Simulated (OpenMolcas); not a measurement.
# At³⁺: CASSCF and CASPT2 terms and fine-structure levels

Aim: the low terms and levels of At³⁺, with their order and spacing, then second-order correlation under several settings.

Method: state-averaged CASSCF and CASPT2, spin-orbit coupling by RASSI with atomic mean-field integrals. Code: OpenMolcas 26.06.

**1. The atom as given**

```
Species                           : At³⁺ (astatine, Z = 85, 82 electrons)
Basis                             : ANO-RCC-VTZP [8s7p5d3f2g], 93 functions
Scalar Hamiltonian                : DKH3, point nucleus
Inactive shells                   : 1s 2s 2p 3s 3p 3d 4s 4p 4d 4f 5s 5p 5d
Active space                      : 4 electrons in 8 orbitals (6s 6p 7s 7p)
Some configurations of this space : 6p⁴, 6s 6p³, 6s² 6p²
Orbitals                          : optimised for each spin and parity, averaged over the low roots
```

The outer shells:

6p4
```
6p [↑↓][↑ ][↑ ]
```

6s 6p3
```
6s [↑ ]
6p [↑ ][↑ ][↑ ]
```

6s2 6p2
```
6s [↑↓]
6p [↑ ][↑ ][  ]
```

The work runs as a chain of OpenMolcas steps in one folder; each step below is one input file. Labels, J, g values, rates, χT and fits are worked out afterwards by a script from the matrices that RASSI stores.

**2. Basis and integrals**

File a.inp:

```
&GATEWAY
Coord
1

At 0.0 0.0 0.0
Basis=ANO-RCC-VTZP
Group=XYZ
NoMove
AngMom=0.0 0.0 0.0
AMFI
&SEWARD
Relativistic=R03O02
```

Launch:

```
$ OMP_NUM_THREADS=1 MOLCAS_MEM=2252 MOLCAS_PROJECT=a pymolcas a.inp > a.log
```

The program printed:

```text
Basis set label: AT.ANO-RCC...8S7P5D3F2G.

      Electronic valence basis set:
      ------------------
      Associated Effective Charge  85.000000 au
      Associated Actual Charge     85.000000 au
      Nuclear Model: Point charge

      Shell  nPrim  nBasis  Cartesian Spherical Contaminant
         s      25       8        X
         p      22       7        X
         d      16       5                 X
         f      12       3                 X
         g       4       2                 X
Relativistic=R03O02
                  Relativistic Douglas-Kroll-Hess integrals:
                    - DKH order of Hamiltonian: 3
                    - DKH order of Properties : 2
```

**3. A small preliminary run for start orbitals**

File a.inp:

```
&RASSCF
FileOrb=start.orb
Symmetry=1
Spin=3
nActEl=4 0 0
Inactive=20 19
Ras2=1 3
CIRoot=6 6 1
SDav=6
CIMx=300
Iter=120 100
PrWF=0.3
OrbListing=Nothing
MaxOrb=0
Atom
>>> COPY $Project.JobIph JOBPRE
```

Its output is not shown; its orbitals start the next step.

**4. CASSCF: triplets of even parity, 3 roots**

File a.inp:

```
&RASSCF
FileOrb=start.orb
Symmetry=1
Spin=3
nActEl=4 0 0
Inactive=20 19
Ras2=2 6
CIRoot=3 3 1
SDav=186
CIMx=300
Iter=120 100
PrWF=0.3
OrbListing=Nothing
MaxOrb=0
Atom
>>> COPY $Project.JobIph JOB001
```

The program printed, shortened:

```text
[...]
      Number of active orbitals                  8
[...]
      Spin quantum number                      1.0
[...]
      Active orbitals                            2   6
[...]
      Number of CSFs                           186
      Number of root(s) required                 3
[...]
      Convergence after  9 iterations
[...]
      Natural orbitals and occupation numbers for root  1
      sym 1:   1.985692   0.001273
      sym 2:   0.999769   0.999769   0.011964   0.000748   0.000748   0.000038
      Natural orbitals and occupation numbers for root  2
      sym 1:   1.985692   0.001273
      sym 2:   0.999769   0.011964   0.999769   0.000748   0.000038   0.000748
      Natural orbitals and occupation numbers for root  3
      sym 1:   1.985692   0.001273
      sym 2:   0.011964   0.999769   0.999769   0.000038   0.000748   0.000748
::    RASSCF root number  1 Total energy: -22874.53408078
::    RASSCF root number  2 Total energy: -22874.53408078
::    RASSCF root number  3 Total energy: -22874.53408078
```

**5. CASSCF: singlets of even parity, 6 roots**

File a.inp:

```
&RASSCF
FileOrb=start.orb
Symmetry=1
Spin=1
nActEl=4 0 0
Inactive=20 19
Ras2=2 6
CIRoot=6 6 1
SDav=184
CIMx=300
Iter=120 100
PrWF=0.3
OrbListing=Nothing
MaxOrb=0
Atom
>>> COPY $Project.JobIph JOB002
```

The program printed, shortened:

```text
[...]
      Number of active orbitals                  8
[...]
      Spin quantum number                      0.0
[...]
      Active orbitals                            2   6
[...]
      Number of CSFs                           184
      Number of root(s) required                 6
[...]
      Convergence after  7 iterations
[...]
      Natural orbitals and occupation numbers for root  1
      sym 1:   1.985824   0.000991
      sym 2:   1.329035   0.340308   0.341344   0.001082   0.000708   0.000708
      Natural orbitals and occupation numbers for root  2
      sym 1:   1.985824   0.000991
      sym 2:   1.000522   0.011970   0.998734   0.000961   0.000960   0.000037
      Natural orbitals and occupation numbers for root  3
      sym 1:   1.985824   0.000991
      sym 2:   1.000289   0.998968   0.011970   0.000961   0.000037   0.000960
::    RASSCF root number  1 Total energy: -22874.48229007
::    RASSCF root number  2 Total energy: -22874.48229007
::    RASSCF root number  3 Total energy: -22874.48229007
::    RASSCF root number  4 Total energy: -22874.48229007
::    RASSCF root number  5 Total energy: -22874.48229007
::    RASSCF root number  6 Total energy: -22874.42620818
```

**6. CASSCF: quintets of odd parity, 1 root**

File a.inp:

```
&RASSCF
FileOrb=start.orb
Symmetry=2
Spin=5
nActEl=4 0 0
Inactive=20 19
Ras2=2 6
CIRoot=1 1 1
SDav=40
CIMx=300
Iter=120 100
PrWF=0.3
OrbListing=Nothing
MaxOrb=0
Atom
>>> COPY $Project.JobIph JOB003
```

The program printed, shortened:

```text
[...]
      Number of active orbitals                  8
[...]
      Spin quantum number                      2.0
[...]
      Active orbitals                            2   6
[...]
      Number of CSFs                            40
      Number of root(s) required                 1
[...]
      Convergence after  8 iterations
[...]
      Natural orbitals and occupation numbers for root  1
      sym 1:   0.999713   0.000287
      sym 2:   0.999673   0.999673   0.999673   0.000327   0.000327   0.000327
::    RASSCF root number  1 Total energy: -22874.16222157
```

**7. CASSCF: triplets of odd parity, 8 roots**

File a.inp:

```
&RASSCF
FileOrb=start.orb
Symmetry=2
Spin=3
nActEl=4 0 0
Inactive=20 19
Ras2=2 6
CIRoot=8 8 1
SDav=192
CIMx=300
Iter=120 100
PrWF=0.3
OrbListing=Nothing
MaxOrb=0
Atom
>>> COPY $Project.JobIph JOB004
```

The program printed, shortened:

```text
[...]
      Number of active orbitals                  8
[...]
      Spin quantum number                      1.0
[...]
      Active orbitals                            2   6
[...]
      Number of CSFs                           192
      Number of root(s) required                 8
[...]
      Convergence after 13 iterations
[...]
      Natural orbitals and occupation numbers for root  1
      sym 1:   0.999678   0.000322
      sym 2:   0.999557   0.998564   0.998580   0.000443   0.001436   0.001420
      Natural orbitals and occupation numbers for root  2
      sym 1:   0.999678   0.000322
      sym 2:   0.999525   0.998519   0.998657   0.000475   0.001481   0.001343
      Natural orbitals and occupation numbers for root  3
      sym 1:   0.999678   0.000322
      sym 2:   0.998620   0.998536   0.999546   0.001380   0.001464   0.000454
::    RASSCF root number  1 Total energy: -22873.99430639
::    RASSCF root number  2 Total energy: -22873.99430639
[...]
::    RASSCF root number  5 Total energy: -22873.99430639
::    RASSCF root number  6 Total energy: -22873.94870043
::    RASSCF root number  7 Total energy: -22873.94870043
::    RASSCF root number  8 Total energy: -22873.94870043
```

**8. CASSCF: singlets of odd parity, 8 roots**

File a.inp:

```
&RASSCF
FileOrb=start.orb
Symmetry=2
Spin=1
nActEl=4 0 0
Inactive=20 19
Ras2=2 6
CIRoot=8 8 1
SDav=152
CIMx=300
Iter=120 100
PrWF=0.3
OrbListing=Nothing
MaxOrb=0
Atom
>>> COPY $Project.JobIph JOB005
```

Launch:

```
$ OMP_NUM_THREADS=1 MOLCAS_MEM=2252 MOLCAS_PROJECT=a pymolcas a.inp > a.log
```

The program printed, shortened:

```text
[...]
      Number of active orbitals                  8
[...]
      Spin quantum number                      0.0
[...]
      Active orbitals                            2   6
[...]
      Number of CSFs                           152
      Number of root(s) required                 8
[...]
      Convergence after  7 iterations
[...]
      Natural orbitals and occupation numbers for root  1
      sym 1:   1.963772   0.985554
      sym 2:   1.001087   0.020296   0.020296   0.001481   0.003758   0.003758
      Natural orbitals and occupation numbers for root  2
      sym 1:   1.963772   0.985554
      sym 2:   0.020296   0.020296   1.001087   0.003758   0.003758   0.001481
      Natural orbitals and occupation numbers for root  3
      sym 1:   1.963772   0.985554
      sym 2:   0.020296   1.001087   0.020296   0.003758   0.001481   0.003758
::    RASSCF root number  1 Total energy: -22873.89793795
::    RASSCF root number  2 Total energy: -22873.89793795
[...]
::    RASSCF root number  5 Total energy: -22873.81679631
::    RASSCF root number  6 Total energy: -22873.81679631
::    RASSCF root number  7 Total energy: -22873.81679631
::    RASSCF root number  8 Total energy: -22873.81679631
```

**9. State interaction with spin-orbit coupling**

File a.inp:

```
&RASSI
NrOfJobIphs=5 3 6 1 8 8
1 2 3
1 2 3 4 5 6
1
1 2 3 4 5 6 7 8
1 2 3 4 5 6 7 8
IphNames
JOB001
JOB002
JOB003
JOB004
JOB005
EJob
SpinOrbit
DIPRint=1.0
SOCoupling=1000.0
Subsets=2
MEES
Property=10
'ANGMOM' 1 'ANGMOM' 2 'ANGMOM' 3 'MLTPL  1' 1 'MLTPL  1' 2 'MLTPL  1' 3
'AMFI' 1 'AMFI' 2 'AMFI' 3 'MLTPL  2' 6
SOProperty=3
'ANGMOM' 1 'ANGMOM' 2 'ANGMOM' 3
```

The program printed:

```text
SPIN-FREE ENERGIES:
  (Shifted by EMIN (a.u.) =     -22874.5340807793)

 SF State       Relative EMIN(au)   Rel lowest level(eV)    D:o, cm**(-1)      L_eff

     1             0.0000000000        0.0000000000              0.0000         1.0
     2             0.0000000000        0.0000000000              0.0000         1.0
     3             0.0000000029        0.0000000789              0.0006         1.0
     4             0.0517907072        1.4092969372          11366.7464         2.0
     5             0.0517907081        1.4092969631          11366.7466         2.0
     6             0.0517907081        1.4092969631          11366.7466         2.0
     7             0.0517907109        1.4092970388          11366.7472         2.0
     8             0.0517907109        1.4092970388          11366.7472         2.0
     9             0.1078726019        2.9353630365          23675.2995         0.0
    10             0.3718592093       10.1188045745          81613.6629         0.0
    11             0.5397743904       14.6880094239         118466.7854         2.0
    12             0.5397743904       14.6880094239         118466.7854         2.0
    13             0.5397743904       14.6880094239         118466.7854         2.0
    14             0.5397743904       14.6880094239         118466.7854         2.0
    15             0.5397743904       14.6880094239         118466.7854         2.0
    16             0.5853803526       15.9290108750         128476.1371         1.0
    17             0.5853803531       15.9290108896         128476.1372         1.0
    18             0.5853803531       15.9290108896         128476.1372         1.0
    19             0.6361428262       17.3103281513         139617.2123         1.0
    20             0.6361428290       17.3103282276         139617.2129         1.0
    21             0.6361428290       17.3103282276         139617.2129         1.0
    22             0.7172844684       19.5183047186         157425.7443         2.0
    23             0.7172844684       19.5183047186         157425.7443         2.0
    24             0.7172844684       19.5183047186         157425.7443         2.0
    25             0.7172844684       19.5183047186         157425.7443         2.0
    26             0.7172844684       19.5183047186         157425.7443         2.0
     Dipole printing threshold changed to   1.00000000E+00

++ Dipole transition strengths (spin-free states):
   -----------------------------------------------
     for osc. strength at least  1.00000000E+00

  ( Max oscillator strength is only   0.20430327893346392      )
--
Eigenvalues of complex Hamiltonian:
   -----------------------------------
  (Shifted by EMIN (a.u.) =     -22874.5340807793)

 SO State       Relative EMIN(au)   Rel lowest level(eV)    D:o, cm**(-1)     J-value

     1            -0.1444982193        0.0000000000              0.0000         0.0
     2            -0.0427261260        2.7693597401          22336.3927         0.6
     3            -0.0427261242        2.7693597889          22336.3931         0.8
     4            -0.0427261242        2.7693597889          22336.3931         0.9
     5            -0.0133235698        3.5694440528          28789.5078         1.3
     6            -0.0133235695        3.5694440615          28789.5079         1.8
     7            -0.0133235695        3.5694440615          28789.5079         1.0
     8            -0.0133235685        3.5694440869          28789.5081         1.8
     9            -0.0133235685        3.5694440869          28789.5081         1.8
    10             0.1078404044        6.8664837552          55381.9264         1.3
    11             0.1078404047        6.8664837622          55381.9265         1.5
    12             0.1078404047        6.8664837622          55381.9265         1.4
    13             0.1078404054        6.8664837824          55381.9266         1.8
    14             0.1078404054        6.8664837824          55381.9266         1.8
    15             0.1669185707        8.4740825553          68348.0852         0.0
    16             0.3458749946       13.3437349285         107624.4804         1.0
    17             0.3458749946       13.3437349277         107624.4803         1.8
    18             0.3458749946       13.3437349276         107624.4803         1.9
    19             0.3458749946       13.3437349281         107624.4804         1.8
    20             0.3458749946       13.3437349286         107624.4804         1.1
    21             0.4988413612       17.5061618107         141196.7173         0.6
    22             0.4988413645       17.5061619004         141196.7180         1.0
    23             0.4988413644       17.5061618999         141196.7180         0.6
    24             0.5033794463       17.6296493985         142192.7118         1.3
    25             0.5033794469       17.6296494158         142192.7120         1.8
    26             0.5033794469       17.6296494160         142192.7120         1.0
    27             0.5033794489       17.6296494683         142192.7124         1.8
    28             0.5033794489       17.6296494683         142192.7124         1.8
    29             0.5446426727       18.7524789906         151248.9432         1.4
    30             0.5446426727       18.7524789906         151248.9432         2.6
    31             0.5446426727       18.7524789908         151248.9432         2.4
    32             0.5446426728       18.7524789912         151248.9432         2.8
    33             0.5446426727       18.7524789905         151248.9432         2.0
    34             0.5446426727       18.7524789908         151248.9432         2.4
    35             0.5446426728       18.7524789912         151248.9432         2.8
    36             0.5604950307       19.1838436257         154728.1337         0.0
    37             0.5914974383       20.0274621150         161532.3756         1.0
    38             0.5914974384       20.0274621164         161532.3757         0.6
    39             0.5914974405       20.0274621743         161532.3761         0.6
    40             0.6309082428       21.0998847378         170182.0474         1.8
    41             0.6309082428       21.0998847378         170182.0474         1.8
Weights of the five most important spin-orbit-free states for each spin-orbit state.

 SO State  Total energy (au)           Spin-free states, spin, and weights
 -------------------------------------------------------------------------------------------------------
    1        -0.144498       1 1.0  0.2701    2 1.0  0.2701    3 1.0  0.2701    9 0.0  0.1896    4 0.0  0.0000
    2        -0.042726       2 1.0  0.5000    1 1.0  0.5000    3 1.0  0.0000    6 0.0  0.0000    8 0.0  0.0000
    3        -0.042726       3 1.0  0.5000    2 1.0  0.4791    1 1.0  0.0209    6 0.0  0.0000    5 0.0  0.0000
    4        -0.042726       3 1.0  0.5000    1 1.0  0.4791    2 1.0  0.0209    5 0.0  0.0000    6 0.0  0.0000
    5        -0.013324       4 0.0  0.4626    3 1.0  0.3583    1 1.0  0.0897    2 1.0  0.0894    5 0.0  0.0000
    6        -0.013324       6 0.0  0.4614    3 1.0  0.2687    2 1.0  0.1570    1 1.0  0.1117    5 0.0  0.0012
    7        -0.013324       5 0.0  0.4614    3 1.0  0.2687    1 1.0  0.1570    2 1.0  0.1117    6 0.0  0.0012
    8        -0.013324       8 0.0  0.3446    2 1.0  0.2688    1 1.0  0.2686    7 0.0  0.1180    3 1.0  0.0000
    9        -0.013324       7 0.0  0.3446    2 1.0  0.2687    1 1.0  0.2687    8 0.0  0.1180    3 1.0  0.0000
   10         0.107840       4 0.0  0.5374    3 1.0  0.3084    1 1.0  0.0774    2 1.0  0.0768    5 0.0  0.0000
   11         0.107840       6 0.0  0.3052    5 0.0  0.2322    3 1.0  0.2313    1 1.0  0.1179    2 1.0  0.1134
   12         0.107840       5 0.0  0.3052    6 0.0  0.2322    3 1.0  0.2313    2 1.0  0.1179    1 1.0  0.1134
```

These steps took 52 s in all on 1 thread of Intel Xeon Platinum 8488C (Sapphire Rapids), shared host.

Spin-free terms, from the roots grouped by L:

```csv
configuration,term,E (eV)
6s² 6p²,³P,0.0000
6s² 6p²,¹D,1.4093
6s² 6p²,¹S,2.9354
6s 6p³,⁵S°,10.1188
6s 6p³,³D°,14.6880
```

Fine-structure levels, from the RASSI matrices grouped by J:

```
Configuration  Term  J   E (eV)      g  Leading %  Second
      6s² 6p²    ³P  0   0.0000                81   19 ¹S
      6s² 6p²    ³P  1   2.7694  1.501        100        
      6s² 6p²    ³P  2   3.5694  1.269         54   46 ¹D
      6s² 6p²    ¹D  2   6.8665  1.232         54   46 ³P
      6s² 6p²    ¹S  0   8.4741                81   19 ³P
       6s 6p³   ⁵S°  2  13.3437  1.938         88  10 ³P°
```

The table of levels holds 6 of 14 computed; the rest, higher up, is left out.

The strongest lines between these levels (CASSCF energies, vacuum wavelengths; moments from the reference wave functions; branching within the model space):

```csv
upper,lower,type,λ (nm),A (s-1),branching %
6s 6p³ ⁵S°₂,6s² 6p² ³P₁,E1,117.2,4.91e+07,71.8
6s 6p³ ⁵S°₂,6s² 6p² ³P₂,E1,126.8,1.92e+07,28.0
6s² 6p² ¹D₂,6s² 6p² ³P₀,E2,180.6,2.27e-01,0.1
6s 6p³ ⁵S°₂,6s² 6p² ¹D₂,E1,191.4,1.35e+05,0.2
6s² 6p² ¹S₀,6s² 6p² ³P₁,M1,217.3,1.00e+03,88.5
6s² 6p² ¹S₀,6s² 6p² ³P₂,E2,252.8,1.28e+02,11.3
6s² 6p² ¹D₂,6s² 6p² ³P₁,M1,302.6,2.26e+02,50.8
6s² 6p² ¹D₂,6s² 6p² ³P₁,E2,302.6,1.26e+01,2.8
6s² 6p² ³P₂,6s² 6p² ³P₀,E2,347.3,9.70e+00,83.2
6s² 6p² ¹D₂,6s² 6p² ³P₂,M1,376,1.90e+02,42.7
6s² 6p² ¹D₂,6s² 6p² ³P₂,E2,376,1.62e+01,3.6
6s² 6p² ³P₁,6s² 6p² ³P₀,M1,447.7,1.63e+02,100.0
6s² 6p² ¹S₀,6s² 6p² ¹D₂,E2,771.2,1.52e+00,0.1
6s² 6p² ³P₂,6s² 6p² ³P₁,M1,1550,1.96e+00,16.8
6s² 6p² ³P₂,6s² 6p² ³P₁,E2,1550,4.16e-03,0.0
```

(Continued in part 2 of 4.)
